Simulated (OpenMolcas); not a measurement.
**Ni⁴⁺ among point charges: CASSCF and CASPT2 levels and susceptibility**

Aim: the splitting of the states of Ni⁴⁺ in the field of 3 point charges, its lowest levels with spin-orbit coupling and its magnetic susceptibility.

Method: state-averaged CASSCF and CASPT2, spin-orbit coupling by RASSI with atomic mean-field integrals. Code: OpenMolcas 26.06.

## Step 1: Starting point

- Species: Ni⁴⁺ (nickel, Z = 28, 24 electrons)
- Basis: ANO-RCC-VDZP [5s4p2d1f], 34 functions
- Scalar Hamiltonian: DKH2, point nucleus
- Inactive shells: 1s 2s 2p 3s 3p
- Active space: 6 electrons in 5 orbitals (3d)
- Some configurations of this space: 3d6
- Orbitals: optimised for each spin and parity, averaged over all roots

The outer shells:

3d6
```
3d [↑↓][↑ ][↑ ][↑ ][↑ ]
```

The ion sits among 3 point charges of -2 e arranged as a planar triangle (D3h), 2.09 Å from the ion.

The work runs as a chain of OpenMolcas steps in one folder; each step below is one input file. Labels, J, g values, rates, χT and fits are worked out afterwards by a script from the matrices that RASSI stores.

## Step 2: One- and two-electron integrals

The input, a.inp:

```
&GATEWAY
Coord
1

Ni 0.0 0.0 0.0
Basis=ANO-RCC-VDZP
Group=NoSym
NoMove
AngMom=0.0 0.0 0.0
AMFI
XField
3 Angstrom 0
2.090000 0.000000 0.000000 -2.000000
-1.045000 1.809993 0.000000 -2.000000
-1.045000 -1.809993 0.000000 -2.000000
&SEWARD
```

Started as:

```bash
OMP_NUM_THREADS=1 MOLCAS_MEM=1689 MOLCAS_PROJECT=a pymolcas a.inp > a.log
```

Output:

```text
Basis set label: NI.ANO-RCC...5S4P2D1F.

      Electronic valence basis set:
      ------------------
      Associated Effective Charge  28.000000 au
      Associated Actual Charge     28.000000 au
      Nuclear Model: Point charge

      Shell  nPrim  nBasis  Cartesian Spherical Contaminant
         s      21       5        X
         p      15       4        X
         d      10       2                 X
         f       6       1                 X
                  Relativistic Douglas-Kroll-Hess integrals:
                    - DKH order of Hamiltonian: 2
                    - DKH order of Properties : 0
                  Atomic mean-field integrals
```

## Step 3: Reference wave functions, quintets, 5 roots

The input, a.inp:

```
&RASSCF
FileOrb=start.orb
Symmetry=1
Spin=5
nActEl=6 0 0
Inactive=9
Ras2=5
CIRoot=5 5 1
SDav=5
CIMx=300
Iter=120 100
PrWF=0.3
OrbListing=Nothing
MaxOrb=0
>>> COPY $Project.JobIph JOB001
```

start.orb holds the contracted functions of the basis, ordered by shell, or the orbitals of the step before.

Output, cut to the lines that bear on the results:

```text
[...]
      Number of active orbitals                  5
[...]
      Spin quantum number                      2.0
[...]
      Active orbitals                            5
[...]
      Number of CSFs                             5
      Number of root(s) required                 5
[...]
      Convergence after  8 iterations
[...]
      Natural orbitals and occupation numbers for root  1
      sym 1:   1.000000   1.000000   2.000000   1.000000   1.000000
      Natural orbitals and occupation numbers for root  2
      sym 1:   1.000000   1.000000   1.000000   2.000000   1.000000
      Natural orbitals and occupation numbers for root  3
      sym 1:   1.000000   2.000000   1.000000   1.000000   1.000000
::    RASSCF root number  1 Total energy:  -1521.09278328
::    RASSCF root number  2 Total energy:  -1521.08788765
::    RASSCF root number  3 Total energy:  -1521.08788765
::    RASSCF root number  4 Total energy:  -1521.06647866
::    RASSCF root number  5 Total energy:  -1521.06647866
```

## Step 4: Reference wave functions, triplets, 45 roots

The input, a.inp:

```
&RASSCF
FileOrb=start.orb
Symmetry=1
Spin=3
nActEl=6 0 0
Inactive=9
Ras2=5
CIRoot=45 45 1
SDav=45
CIMx=300
Iter=120 100
PrWF=0.3
OrbListing=Nothing
MaxOrb=0
>>> COPY $Project.JobIph JOB002
```

Output, cut to the lines that bear on the results:

```text
[...]
      Number of active orbitals                  5
[...]
      Spin quantum number                      1.0
[...]
      Active orbitals                            5
[...]
      Number of CSFs                            45
      Number of root(s) required                45
[...]
      Convergence after  7 iterations
[...]
      Natural orbitals and occupation numbers for root  1
      sym 1:   0.999868   1.500000   1.000000   1.500000   1.000132
      Natural orbitals and occupation numbers for root  2
      sym 1:   1.000132   1.500000   1.000000   1.500000   0.999868
      Natural orbitals and occupation numbers for root  3
      sym 1:   1.078029   1.000026   1.843942   0.999974   1.078029
::    RASSCF root number  1 Total energy:  -1520.95446830
::    RASSCF root number  2 Total energy:  -1520.95446830
::    RASSCF root number  3 Total energy:  -1520.95309038
[...]
::    RASSCF root number 27 Total energy:  -1520.90974063
::    RASSCF root number 28 Total energy:  -1520.90973636
::    RASSCF root number 29 Total energy:  -1520.90735104
::    RASSCF root number 30 Total energy:  -1520.90735104
```

## Step 5: CASSCF: singlets, 50 roots

The input, a.inp:

```
&RASSCF
FileOrb=start.orb
Symmetry=1
Spin=1
nActEl=6 0 0
Inactive=9
Ras2=5
CIRoot=50 50 1
SDav=50
CIMx=300
Iter=120 100
PrWF=0.3
OrbListing=Nothing
MaxOrb=0
>>> COPY $Project.JobIph JOB003
```

Output, cut to the lines that bear on the results:

```text
[...]
      Number of active orbitals                  5
[...]
      Spin quantum number                      0.0
[...]
      Active orbitals                            5
[...]
      Number of CSFs                            50
      Number of root(s) required                50
[...]
      Convergence after  7 iterations
[...]
      Natural orbitals and occupation numbers for root  1
      sym 1:   1.000000   2.000000   1.000000   1.000000   1.000000
      Natural orbitals and occupation numbers for root  2
      sym 1:   1.000000   2.000000   1.000000   1.000000   1.000000
      Natural orbitals and occupation numbers for root  3
      sym 1:   0.999818   1.500000   1.000182   1.500000   1.000000
::    RASSCF root number  1 Total energy:  -1520.89444435
::    RASSCF root number  2 Total energy:  -1520.89444435
::    RASSCF root number  3 Total energy:  -1520.88954625
[...]
::    RASSCF root number 27 Total energy:  -1520.81713505
::    RASSCF root number 28 Total energy:  -1520.80523399
::    RASSCF root number 29 Total energy:  -1520.79716609
::    RASSCF root number 30 Total energy:  -1520.79716087
```

## Step 6: RASSI: spin-orbit coupling between the states

The input, a.inp:

```
&RASSI
NrOfJobIphs=3 5 45 50
1 2 3 4 5
1 2 3 4 5 6 7 8 9 10 11 12 13 14 15 16 17 18 19 20 21 22 23 24 25 26 27
28 29 30 31 32 33 34 35 36 37 38 39 40 41 42 43 44 45
1 2 3 4 5 6 7 8 9 10 11 12 13 14 15 16 17 18 19 20 21 22 23 24 25 26 27
28 29 30 31 32 33 34 35 36 37 38 39 40 41 42 43 44 45 46 47 48 49 50
IphNames
JOB001
JOB002
JOB003
EJob
SpinOrbit
DIPRint=1.0
SOCoupling=1000.0
Subsets=2
Property=9
'ANGMOM' 1 'ANGMOM' 2 'ANGMOM' 3 'MLTPL  1' 1 'MLTPL  1' 2 'MLTPL  1' 3
'AMFI' 1 'AMFI' 2 'AMFI' 3
SOProperty=3
'ANGMOM' 1 'ANGMOM' 2 'ANGMOM' 3
```

Output, cut to the lines that bear on the results:

```text
SPIN-FREE ENERGIES:
  (Shifted by EMIN (a.u.) =      -1521.0927832764)
 SF State       Relative EMIN(au)   Rel lowest level(eV)    D:o, cm**(-1)      L_eff
     1             0.0000000000        0.0000000000              0.0000         2.0
     2             0.0048956242        0.1332167219           1074.4653         2.0
     3             0.0048956242        0.1332167219           1074.4653         2.0
     4             0.0263046201        0.7157851773           5773.1968         2.0
     5             0.0263046206        0.7157851917           5773.1969         2.0
     6             0.1383149723        3.7637421356          30356.6276         5.0
     7             0.1383149723        3.7637421356          30356.6276         5.0
     8             0.1396928916        3.8012372298          30659.0459         4.9
     9             0.1396928916        3.8012372298          30659.0459         4.9
    10             0.1408442722        3.8325678914          30911.7447         4.9
[...]
Eigenvalues of complex Hamiltonian:
   -----------------------------------
  (Shifted by EMIN (a.u.) =      -1521.0927832764)
 SO State       Relative EMIN(au)   Rel lowest level(eV)    D:o, cm**(-1)     J-value
     1            -0.0025831120        0.0000000000              0.0000         3.8
     2            -0.0023383506        0.0066602960             53.7189         3.7
     3            -0.0023383507        0.0066602954             53.7189         3.7
     4            -0.0015085425        0.0292405246            235.8407         3.1
     5            -0.0015085425        0.0292405246            235.8407         3.1
     6             0.0024176086        0.1360765406           1097.5313         2.3
     7             0.0024176085        0.1360765385           1097.5313         2.3
     8             0.0045122735        0.1930752747           1557.2571         2.1
     9             0.0045122735        0.1930752748           1557.2571         2.1
    10             0.0052425145        0.2129461452           1717.5265         2.6
    11             0.0052425145        0.2129461458           1717.5265         2.6
[...]
```

These steps took 26 s in all on 1 thread of Arm Neoverse V1, shared host.

Spin-free states, with their symmetry labels:

| state | degeneracy | E (cm-1) | free-ion L (%) |
| --- | --- | --- | --- |
| 5A1 | 1 | 0 | D (100) |
| 5E | 2 | 1074 | D (100) |
| 5E | 2 | 5773 | D (100) |
| 3E | 2 | 30357 | H (100) |
| 3E | 2 | 30659 | H (92) |
| triplet | 2 | 30912 | H (89) |
| 3E | 2 | 31384 | H (90) |
| 3E | 2 | 31797 | H (92) |
| 3A2 | 1 | 31916 | H (90) |
| 3E | 2 | 34078 | P (60) |
| 3A2 | 1 | 34222 | P (66) |
| 3E | 2 | 35181 | F (86) |
| 3E | 2 | 36202 | F (47) |
| 3A2 | 1 | 36228 | F (98) |
| 3A1 | 1 | 36230 | F (98) |
| 3A2 | 1 | 36751 | F (62) |
| 3A1 | 1 | 38555 | G (95) |
| 3E | 2 | 39194 | G (79) |
| 3E | 2 | 39806 | G (80) |
| 3A1 | 1 | 40173 | G (87) |
| 3A2 | 1 | 40174 | G (87) |
| 3E | 2 | 40698 | G (92) |
| singlet | 2 | 43530 | I (100) |
| 1E | 2 | 44605 | I (100) |

With spin-orbit coupling:

| E (cm-1) | Degeneracy | Label | 2S+1 | g |
| --- | --- | --- | --- | --- |
| 0.0 | 1 | A1 | 5 |  |
| 53.7 | 2 | E | 5 | 0.00 0.00 3.80 |
| 235.8 | 2 | E | 5 | 0.00 0.00 7.59 |
| 1098 | 2 |  | 5 | 0.00 0.00 9.99 |
| 1557 | 2 | E | 5 | 0.00 0.00 6.39 |
| 1718 | 2 | E | 5 | 0.00 0.00 2.89 |
| 1768 | 1 | A2 | 5 |  |
| 2206 | 1 | A1 | 5 |  |
| 2226 | 2 | E | 5 | 0.00 0.00 5.30 |
| 5368 | 2 | E | 5 | 0.00 0.00 12.00 |
| 5874 | 2 |  | 5 | 0.00 0.00 8.02 |
| 6335 | 2 | E | 5 | 0.00 0.00 4.02 |
| 6760 | 2 | E | 5 | 0.00 0.00 0.02 |
| 7157 | 1 | A2 | 5 |  |
| 7157 | 1 | A1 | 5 |  |
| 30414 | 2 |  | 3 | 0.00 0.00 13.99 |
| 30482 | 2 | E | 3 | 0.00 0.00 10.80 |
| 30584 | 2 | E | 3 | 0.00 0.00 7.76 |
| 30754 | 1 | A2 | 3 |  |
| 30754 | 1 | A1 | 3 |  |
| 31011 | 2 | E | 3 | 0.00 0.00 2.41 |
| 31291 | 2 | E | 3 | 0.00 0.00 7.53 |
| 31371 | 2 | E | 3 | 0.00 0.00 11.21 |
| 31502 | 2 | E | 3 | 0.00 0.00 0.17 |

The table of states holds 24 of 64 computed; the rest, higher up, is left out. Labels of spin-orbit levels are those of the rotation subgroup (D3 for D3h). Principal g values are given for doublets only; a zero marks a field direction without first-order Zeeman splitting.

Powder χT (cm³ K/mol): 0.27 at 2 K, 0.66 at 5 K, 1.33 at 10 K, 2.53 at 20 K, 4.02 at 50 K, 4.53 at 100 K, 4.69 at 150 K, 4.76 at 200 K, 4.80 at 250 K, 4.83 at 300 K.

Orbitals of the lowest block (energies include the constant potential of the surroundings):

| shell | space | energy (hartree) | mean occupation | ⟨r²⟩ (bohr²) |
| --- | --- | --- | --- | --- |
| 1s | inactive | -309.5231 | 2.000 | 0.00389 |
| 2s | inactive | -39.4304 | 2.000 | 0.0700 |
| 2p | inactive | -33.8891 | 6.000 | 0.0566 |
| 3s | inactive | -5.7514 | 2.000 | 0.627 |
| 3p | inactive | -4.0277 | 6.000 | 0.681 |
| 3d | RAS2 |  | 6.000 | 0.891 |

(Part 1 of 2 ends here.)
